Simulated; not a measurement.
# SiO₂ with one O vacancy: a line through a two-coordinate scan

Aim: follow the energy of SiO₂ with one O vacancy (11 atoms in the cell) along one coordinate, path of O10 from its site (0) to the vacancy (1), 2.625 Å, with the other held at shift of O10 across the path, along a normal = 0.900 Å.

Program: an electronic-structure code. Level of theory: DFT PBEsol, scalar-relativistic, plane waves, PAW. These are calculated values, not measurements.

30 further runs of the same task are left out: 1 that didn't finish, 29 set aside as unsound or not needed.

**1. Starting point**

Symmetry: P4_12_12, No. 92, tetragonal system. The conventional cell has a = 5.028 Å, b = 5.028 Å, c = 7.009 Å, α = 90.00°, β = 90.00°, γ = 90.00°. Around Si (site symmetry 2) lie 4 O at 1.62 Å. O (site symmetry 1) is surrounded by 2 Si at 1.62 Å.

Coordinates:

```cif
data_structure
_symmetry_space_group_name_H-M 'P4_12_12'
_symmetry_Int_Tables_number 92
_cell_length_a 5.0281
_cell_length_b 5.0281
_cell_length_c 7.0089
_cell_angle_alpha 90.000
_cell_angle_beta 90.000
_cell_angle_gamma 90.000
_cell_volume 177.19
loop_
_atom_site_label
_atom_site_type_symbol
_atom_site_symmetry_multiplicity
_atom_site_Wyckoff_symbol
_atom_site_fract_x
_atom_site_fract_y
_atom_site_fract_z
_atom_site_occupancy
Si1 Si 4 a 0.29807 0.29807 0.00000 1
O1 O 8 b 0.23956 0.10195 0.17838 1
```

It is the result of an earlier relaxation at this level (volume 14.77 Å³/atom; gap on the mesh: 5.57 eV).

**2. Plan of the line**

Atoms count from 1 in the order of the input.

An atom moved over a plane that holds its own site and a neighbouring vacancy.

- path of O10 from its site (0) to the vacancy (1), 2.625 Å: 11 values from −0.125 to 1.125
- shift of O10 across the path, along a normal: 9 values from −0.900 to 0.900 Å

Nothing else is relaxed (all other atoms held at the sites of the perfect crystal). Points are written as (first, second).

**3. Grid point (0.250, 0.900 Å)**

Input file input.yaml:

```yaml
crystal:
  lattice:
    - [5.0280710349, 0.0, 0.0]
    - [0.0, 5.0280710349, 0.0]
    - [0.0, 0.0, 7.008869821]
  atoms:
    - { symbol: Si, position: [0.2980688287, 0.2980688287, 0.0] }
    - { symbol: Si, position: [0.2019311713, 0.7980688287, 0.25] }
    - { symbol: Si, position: [0.7019311713, 0.7019311713, 0.5] }
    - { symbol: Si, position: [0.7980688287, 0.2019311713, 0.75] }
    - { symbol: O, position: [0.3980463861, 0.7395636057, 0.4283767504] }
    - { symbol: O, position: [0.7604363943, 0.8980463861, 0.6783767504] }
    - { symbol: O, position: [0.6019536139, 0.2604363943, 0.9283767504] }
    - { symbol: O, position: [0.7395636057, 0.3980463861, 0.5716232496] }
    - { symbol: O, position: [0.8980463861, 0.7604363943, 0.3216232496] }
    - { symbol: O, position: [0.2314067767, 0.5284709987, 0.2200947049] }
    - { symbol: O, position: [0.1019536139, 0.2395636057, 0.8216232496] }
basis:
  ecutwfc: 420
kpoints:
  mp_grid: { grid: [4, 4, 4] }
hamiltonian:
  xc: pbesol
  pseudopotentials: { kind: paw, paw: { folder: soft_1 } }
scf:
  occupations: { method: gaussian, width: 0.05 }
output:
  forces: true
  stress: true
  eigenvalues: true
  write_density: true
  write_potential: true
  elf: true
  volumetric_format: npy
```

Command:

```sh
$ dft run input.yaml --threads 4 --pin off --max-ram 8192MiB --backend cpu --events-out ev --progress --plain --runs-dir out
```

The program printed:

```text
Warning: <dir> the record states the generating functional pbe (its physics header spells it `PBE`), which answers neither for hamiltonian.xc's functional nor for the pbesol family's — results may be inconsistent (PPs are generated against a specific XC)
Warning: <dir> the record states the generating functional pbe (its physics header spells it `PBE`), which answers neither for hamiltonian.xc's functional nor for the pbesol family's — results may be inconsistent (PPs are generated against a specific XC)
Warning: RAYON_NUM_THREADS=4 ignored (pool sized by the plan → 4); use --threads N
Engine: dft, aarch64-unknown-linux-gnu
Pseudopotentials: kind: paw
Pseudopotential: Si, paw, valence charge 4, recommended cutoff 420 eV (normal), <dir>
Pseudopotential: O, paw, valence charge 6, recommended cutoff 420 eV (normal), <dir>
Functional definition: PBEsol
  exchange = pbesol_x
  correlation = pbesol_c
Crystal: 11 atoms, lattice volume = 177.195 Å³
Basis set: ecut = 420 eV, 3491 PW (Γ), exchange–correlation on 72×72×96 points (8 copies of the dense FFT grid, shifted against one another)
Bands: 40, of which v1, the nominal top of the filled ones, is band 29 counted from 1 (28 counted from 0)
Symmetry: 1 space group operations
Space group: P1 (ITA 1), of the structure as read, at distance tolerance 5.6e-5 Å
k-points: 36 of 64 (time reversal used)
Non-local potential: Si, projectors of the file, l = 0: 2, l = 1: 2, l = 2: 1
Non-local potential: O, projectors of the file, l = 0: 2, l = 1: 2, l = 2: 1
PAW form: soft (Blöchl's): semilocal exchange-correlation on the pseudo side does not see the compensation charge
PAW frozen core: Si, regenerated for the run's functional, and the local potential with it (the file was generated under x = pbe(κ = 0.804, μ = 0.2195149727645171), c = pbe(β = 0.06672455060314922))
PAW frozen core: O, regenerated for the run's functional, and the local potential with it (the file was generated under x = pbe(κ = 0.804, μ = 0.2195149727645171), c = pbe(β = 0.06672455060314922))
PAW one-centre angular grid: Si, 110 points (default); XC on 64 Gauss nodes
PAW one-centre angular grid: O, 110 points (default); XC on 64 Gauss nodes
Initial density: superposition of atomic densities (chi_scale 0.1, normalization cell, long waves kept (reshape's long-wave potential 0.24 eV rms))
Initial wavefunctions: pseudopotential atomic-orbital guess
Functional: x = pbesol(κ = 0.804, μ = 0.12345679012345678), c = pbesol(β = 0.046)
SCF iter   1: F=—  HF=-6422.728826 eV  |F-HF|=—  |Δ(HF+E_count)|=         —  Δρ=1.12e-1  dr2=2.17e1  ethr=3.10e-3  ⟨swp⟩=7.1  Hψ=7342  notcnv=0  defer=17
preconditioner: auto → Resta (q_TF=auto, 2.265 Å⁻¹)  ε∞=2.7  [insulator: Δε(μ)=2.963 eV  Ē_g=15.869 eV  σ=0.050 eV  W_gap=1.00  n_scr=36 (ndim 8)  ℏωp=20.9 eV  f_vac=0.120  D(μ)=0.00/eV (n_scr^D=0)  ε∞_Penn≈2.7]
SCF iter   2: F=—  HF=-6417.084177 eV  |F-HF|=—  |Δ(HF+E_count)|=    5.64e0  Δρ=4.33e-2  dr2=1.53e0  ethr=3.10e-3  ⟨swp⟩=4.8  Hψ=3973  notcnv=0  defer=242
SCF iter   3: F=—  HF=-6416.832154 eV  |F-HF|=—  |Δ(HF+E_count)|=   2.52e-1  Δρ=1.93e-2  dr2=4.68e-1  ethr=2.64e-3  ⟨swp⟩=3.1  Hψ=2903  notcnv=0  defer=238
SCF iter   4: F=—  HF=-6416.823166 eV  |F-HF|=—  |Δ(HF+E_count)|=   8.99e-3  Δρ=1.23e-2  dr2=2.19e-1  ethr=8.06e-4  ⟨swp⟩=3.0  Hψ=1978  notcnv=0  defer=238
SCF iter   5: F=—  HF=-6416.783893 eV  |F-HF|=—  |Δ(HF+E_count)|=   3.93e-2  Δρ=1.91e-3  dr2=8.33e-3  ethr=3.78e-4  ⟨swp⟩=3.9  Hψ=2869  notcnv=0  defer=237
SCF iter   6: F=—  HF=-6416.790334 eV  |F-HF|=—  |Δ(HF+E_count)|=   6.44e-3  Δρ=7.28e-4  dr2=1.06e-3  ethr=1.44e-5  ⟨swp⟩=2.0  Hψ=2059  notcnv=0  defer=237
SCF iter   7: F=—  HF=-6416.791251 eV  |F-HF|=—  |Δ(HF+E_count)|=   9.17e-4  Δρ=3.11e-4  dr2=1.73e-4  ethr=1.82e-6  ⟨swp⟩=2.0  Hψ=2081  notcnv=0  defer=237
SCF iter   8: F=—  HF=-6416.791412 eV  |F-HF|=—  |Δ(HF+E_count)|=   1.60e-4  Δρ=7.64e-5  dr2=1.30e-5  ethr=2.99e-7  ⟨swp⟩=2.0  Hψ=2108  notcnv=0  defer=237
SCF iter   9: F=—  HF=-6416.791690 eV  |F-HF|=—  |Δ(HF+E_count)|=   2.78e-4  Δρ=2.55e-5  dr2=1.37e-6  ethr=2.25e-8  ⟨swp⟩=2.0  Hψ=2072  notcnv=0  defer=237
SCF iter  10: F=—  HF=-6416.791693 eV  |F-HF|=—  |Δ(HF+E_count)|=   3.05e-6  Δρ=1.48e-5  dr2=3.17e-7  ethr=2.36e-9  ⟨swp⟩=2.0  Hψ=2231  notcnv=0  defer=237
SCF iter  11: F=-6416.791693 eV  HF=-6416.791693 eV  |F-HF|=3.37e-8  |Δ(HF+E_count)|=   3.23e-7  Δρ=5.72e-6  dr2=5.30e-8  ethr=1.72e-10  ⟨swp⟩=21.0  Hψ=14779  notcnv=0
SCF 1 converged in 11 iterations: F = -6416.791693 eV  dr2 = 5.30e-8
SCF converged after 11 iterations
Free energy (F): -6416.791693 eV
Harris-Foulkes:  -6416.791693 eV  (|F-HF|=3.37e-8)
Internal energy: -6416.791693 eV  (E = F + TS)
E sigma→0 (E₀):  -6416.791693 eV
Fermi energy:    3.821793 eV
--- Per-component energies (eV) ---
  E_band       = -343.775511
  E_kinetic    = 1377.456113
  E_local      = -4336.970575  (includes V_loc(G=0)·N_el)
  E_nonlocal   = 460.499039
  E_hartree    = 1652.217750
  E_xc         = -720.945084
  E_vxc        = -829.137679  (∫ρ·V_xc dr)
  E_paw        = -3098.075455  (= ΣΔE_a)
  E_vpaw       = -320.063699  (= ΣTr[D̂ρ^β])
  E_aug_tail   = 0.005826  (compensation charges beyond the density's cutoff)
  E_ewald      = -1751.352566
  E_core_change = 0.373258  (= ΣΔE_core)
  E_smearing   = -0.000000  (= −TS)
  E_closure    = 0.000000  (closes the sum)
  Σ components = -6416.791693   (vs F -6416.791693, Δ=0.00e0)
--- Forces (eV/Å), atoms counted from 1 ---
  atom   1  Si    -1.02450002    -1.96437565     4.60151886
  atom   2  Si    -1.37282691    15.69650640     1.81616552
  atom   3  Si    -0.54617307     0.58175566    -1.18927167
  atom   4  Si    -0.35931659    -0.24135102    -1.30784181
  atom   5  O      2.26662251     2.78656251     3.94311471
  atom   6  O      0.30319208     0.47501353     0.87654723
  atom   7  O     -0.48581088     0.93244466     0.53738836
  atom   8  O      0.08573094    -0.34955812     0.52240775
  atom   9  O     -2.29872728     1.84309020     1.22651273
  atom  10  O      2.95977228   -20.67893275   -11.26397851
  atom  11  O      0.47207062     0.91882040     0.23744548
  max |Σ_I F_I| component: 3.37e-5 eV/Å
--- Stress (GPa, compression-positive) ---
        5.095934      -2.315218       2.713905
       -2.315218      16.081391       7.552329
        2.713911       7.552327      -0.143832
  P = ⅓ Tr σ = 7.0112 GPa (70.112 kbar)
--- Band table (eV; the first three rows and the last of 36) ---
  k-point 0: bands = ["-18.7900", "-18.2298", "-17.5088", "-17.2937", "-16.5755", "-15.9407", "-15.6177", "-8.7039", "-6.8643", "-5.8905", "-5.3503", "-4.8522", "-4.3674", "-3.8028", "-2.7574", "-2.5690", "-2.3952", "-1.9905", "-1.7942", "-1.5989", "-1.3056", "-0.9463", "-0.6782", "-0.2628", "-0.2123", "0.3898", "0.6426", "1.6458", "2.0419", "5.2466", "6.3752", "7.8854", "8.1443", "8.5239", "9.5365", "10.2010", "10.3307", "10.7344", "11.1975", "11.4101"]
  k-point 1: bands = ["-18.7650", "-18.2917", "-17.4576", "-17.2939", "-16.5755", "-15.9467", "-15.6296", "-8.6281", "-7.0827", "-5.7245", "-5.3379", "-4.8585", "-4.3916", "-3.7689", "-2.7527", "-2.5984", "-2.3855", "-2.0181", "-1.7763", "-1.6038", "-1.2840", "-0.9898", "-0.6998", "-0.2536", "-0.1704", "0.3378", "0.6470", "1.6590", "2.0990", "5.1936", "6.3834", "7.5401", "8.4093", "8.6903", "9.8436", "10.0431", "10.2926", "10.6540", "11.0716", "11.3805"]
  k-point 2: bands = ["-18.7344", "-18.3544", "-17.4105", "-17.2942", "-16.5755", "-15.9533", "-15.6414", "-8.5383", "-7.2784", "-5.5956", "-5.3247", "-4.8656", "-4.4147", "-3.7296", "-2.7171", "-2.6674", "-2.3795", "-2.0494", "-1.7498", "-1.6075", "-1.2597", "-1.0262", "-0.7259", "-0.2238", "-0.1400", "0.2750", "0.6497", "1.6516", "2.1834", "5.1171", "6.4199", "7.3710", "8.3808", "9.0896", "9.6606", "10.2328", "10.4239", "10.6415", "10.8687", "11.2039"]
  k-point 35: bands = ["-18.2140", "-18.1276", "-17.8978", "-17.4850", "-16.8939", "-16.1851", "-15.4159", "-7.1666", "-7.0810", "-6.5131", "-5.6413", "-4.6881", "-4.2634", "-3.3564", "-2.7605", "-2.4959", "-2.3481", "-2.2355", "-2.0849", "-1.7974", "-1.4716", "-1.1434", "-0.7765", "-0.6564", "-0.4572", "0.0430", "0.7150", "1.6200", "2.5575", "5.3999", "6.8073", "7.8424", "8.1759", "8.9047", "9.8617", "10.0029", "10.2735", "10.5697", "10.7620", "11.0825"]
```

Run time: 8.7 s. Hardware: 4 threads of Arm Neoverse V2, shared host; peak memory 0.53 GiB.

Density in a lattice plane of the grid's cell (edges 5.03 and 7.01 Å, at 0.202 of the third edge), which holds Si and O.

Values in e/Å³, 12 rows by 8 columns:
```
0.06 0.42 1.08 0.50 0.10 0.02 0.01 0.02
0.07 0.90 2.92 0.70 0.07 0.01 0.00 0.01
0.04 0.40 1.06 0.30 0.03 0.01 0.00 0.01
0.01 0.06 0.10 0.05 0.01 0.01 0.01 0.01
0.01 0.01 0.01 0.01 0.01 0.02 0.04 0.02
0.02 0.00 0.00 0.00 0.02 0.09 0.18 0.08
0.05 0.01 0.01 0.02 0.05 0.19 0.42 0.21
0.12 0.03 0.02 0.14 0.59 0.51 0.35 0.26
0.27 0.09 0.07 0.66 6.14 3.13 0.24 0.24
0.31 0.17 0.16 0.64 3.59 2.00 0.38 0.39
0.20 0.27 0.30 0.40 0.48 0.27 0.16 0.19
0.10 0.26 0.28 0.25 0.17 0.06 0.04 0.05
```
Columns run along the first of these edges and rows up along the second, over one cell in 8 and 12 even steps from the bottom left corner. Atoms in the plane (fractional): Si at (0.80, 0.25), O at (0.53, 0.22).

ELF in the same plane.

Values, 12 rows by 8 columns:
```
0.10 0.53 0.78 0.65 0.28 0.06 0.02 0.04
0.28 0.80 0.79 0.75 0.30 0.02 0.00 0.01
0.23 0.77 0.85 0.70 0.20 0.00 0.00 0.00
0.02 0.35 0.54 0.28 0.01 0.00 0.01 0.00
0.00 0.01 0.03 0.01 0.00 0.10 0.17 0.06
0.05 0.00 0.00 0.00 0.03 0.33 0.45 0.25
0.10 0.02 0.00 0.04 0.04 0.19 0.46 0.30
0.38 0.21 0.03 0.59 0.74 0.32 0.18 0.20
0.92 0.66 0.07 0.77 0.68 0.83 0.22 0.45
0.99 0.91 0.30 0.65 0.68 0.81 0.33 0.86
0.97 0.94 0.61 0.65 0.66 0.46 0.39 0.91
0.53 0.50 0.27 0.28 0.48 0.19 0.16 0.59
```
Columns run along the first of these edges and rows up along the second, over one cell in 8 and 12 even steps from the bottom left corner. Atoms in the plane (fractional): Si at (0.80, 0.25), O at (0.53, 0.22).

Both are smooth fields of the valence electrons: close to the nuclei they are not physical.

Maxima of ELF outside the ion cores: 0.99 on the Si–Si line, 1.0 Å from Si; 0.86 beside O, off the lines to its neighbours, 0.7 Å from O; 0.86 on the O–Si line, 0.6 Å from O.

**4. Changing settings: mp_grid.grid [2, 2, 2], xc r2scan, ecutwfc left out**

input.yaml: that of step 3 with these lines changed.

```diff
@@ -17,8 +17,6 @@
     - { symbol: O, position: [0.1019536139, 0.2395636057, 0.8216232496] }
-basis:
-  ecutwfc: 420
 kpoints:
-  mp_grid: { grid: [4, 4, 4] }
+  mp_grid: { grid: [2, 2, 2] }
 hamiltonian:
-  xc: pbesol
+  xc: r2scan
   pseudopotentials: { kind: paw, paw: { folder: soft_1 } }
@@ -28,7 +26,3 @@
   forces: true
+  eigenvalues: true
   stress: true
-  eigenvalues: true
-  write_density: true
-  write_potential: true
-  elf: true
-  volumetric_format: npy
```

Command:

```sh
$ dft run input.yaml --threads 4 --pin off --max-ram 8192MiB --backend cpu --events-out ev --progress --plain --runs-dir out
```

The program printed, cut to the lines that bear on the results:

```text
Warning: RAYON_NUM_THREADS=4 ignored (pool sized by the plan → 4); use --threads N
[...]
[... 1 set-up line as earlier in the session ...]
Pseudopotential: Si, paw, valence charge 4, recommended cutoff 500 eV (meta_gga), <dir>
Pseudopotential: O, paw, valence charge 6, recommended cutoff 500 eV (meta_gga), <dir>
Functional definition: r2SCAN
[...]
Crystal: 11 atoms, lattice volume = 177.195 Å³
[...]
  atom   5  O      2.48265766     3.03467441     4.09020323
  atom   6  O      0.29912782     0.56468348     0.79847942
  atom   7  O     -0.61702468     1.02385759     0.45434565
  atom   8  O      0.10940938    -0.28422507     0.67864311
[...]
--- Stress (GPa, compression-positive) ---
        2.957987      -2.262374       2.776983
       -2.262375      14.294430       7.694825
        2.776983       7.694829      -2.265123
  P = ⅓ Tr σ = 4.9958 GPa (49.958 kbar)
--- Band table (eV; the first three rows and the last of 8) ---
[...]
```

Run time: 4 s. Hardware: 4 threads of Arm Neoverse V2, shared host; peak memory 0.8 GiB.

| run | ending | energy change | pressure (GPa) | gap (eV) | force (eV/Å) | cycles | time |
| --- | --- | --- | --- | --- | --- | --- | --- |
| step 3 | converged | - | 7.0 | 2.53 | 23.73 | 11 | 8.7 s |
| variant | converged | not comparable | 5.0 | 3.04 | 24.11 | 10 | 4 s |

A change of functional puts the total energy on another scale; the pressure goes from 7.0 to 5.0 GPa, the gap on the mesh goes from 2.53 to 3.04 eV and the largest force goes from 23.73 to 24.11 eV/Å. The k-point mesh and cutoff changed too.

**5. Point (0.375, 0.900 Å)**

input.yaml: that of step 3 with these lines changed.

```diff
@@ -15,3 +15,3 @@
     - { symbol: O, position: [0.8980463861, 0.7604363943, 0.3216232496] }
-    - { symbol: O, position: [0.2314067767, 0.5284709987, 0.2200947049] }
+    - { symbol: O, position: [0.2287976782, 0.4659709987, 0.2334388925] }
     - { symbol: O, position: [0.1019536139, 0.2395636057, 0.8216232496] }
@@ -30,5 +30 @@
   eigenvalues: true
-  write_density: true
-  write_potential: true
-  elf: true
-  volumetric_format: npy
```

Command:

```sh
$ dft run input.yaml --threads 4 --pin off --max-ram 8192MiB --backend cpu --events-out ev --progress --plain --runs-dir out
```

The program printed, cut to the lines that bear on the results:

```text
Warning: <dir> the record states the generating functional pbe (its physics header spells it `PBE`), which answers neither for hamiltonian.xc's functional nor for the pbesol family's — results may be inconsistent (PPs are generated against a specific XC)
[...]
Warning: RAYON_NUM_THREADS=4 ignored (pool sized by the plan → 4); use --threads N
[...]
[... 4 set-up lines as earlier in the session ...]
[...]
  atom   2  Si     0.41481865     0.40156541    -1.12452189
  atom   3  Si    -0.47520568     0.36278278    -1.09169406
  atom   4  Si    -0.41041004    -0.22420619    -1.30916437
  atom   5  O      1.66310128     2.09739079     2.70657770
  atom   6  O      0.26281628     0.43154642     0.77195057
  atom   7  O     -0.61126918     0.80418129     0.58208848
  atom   8  O      0.09377912    -0.33949710     0.58791379
[...]
--- Stress (GPa, compression-positive) ---
        3.108099      -0.025595       2.770038
       -0.025595      -1.247748       3.073476
        2.770043       3.073475      -4.398645
  P = ⅓ Tr σ = -0.8461 GPa (-8.461 kbar)
--- Band table (eV; the first three rows and the last of 36) ---
[...]
```

Run time: 6.3 s. Hardware: 4 threads of Arm Neoverse V2, shared host; peak memory 0.5 GiB.

(Continued in part 2 of 3.)
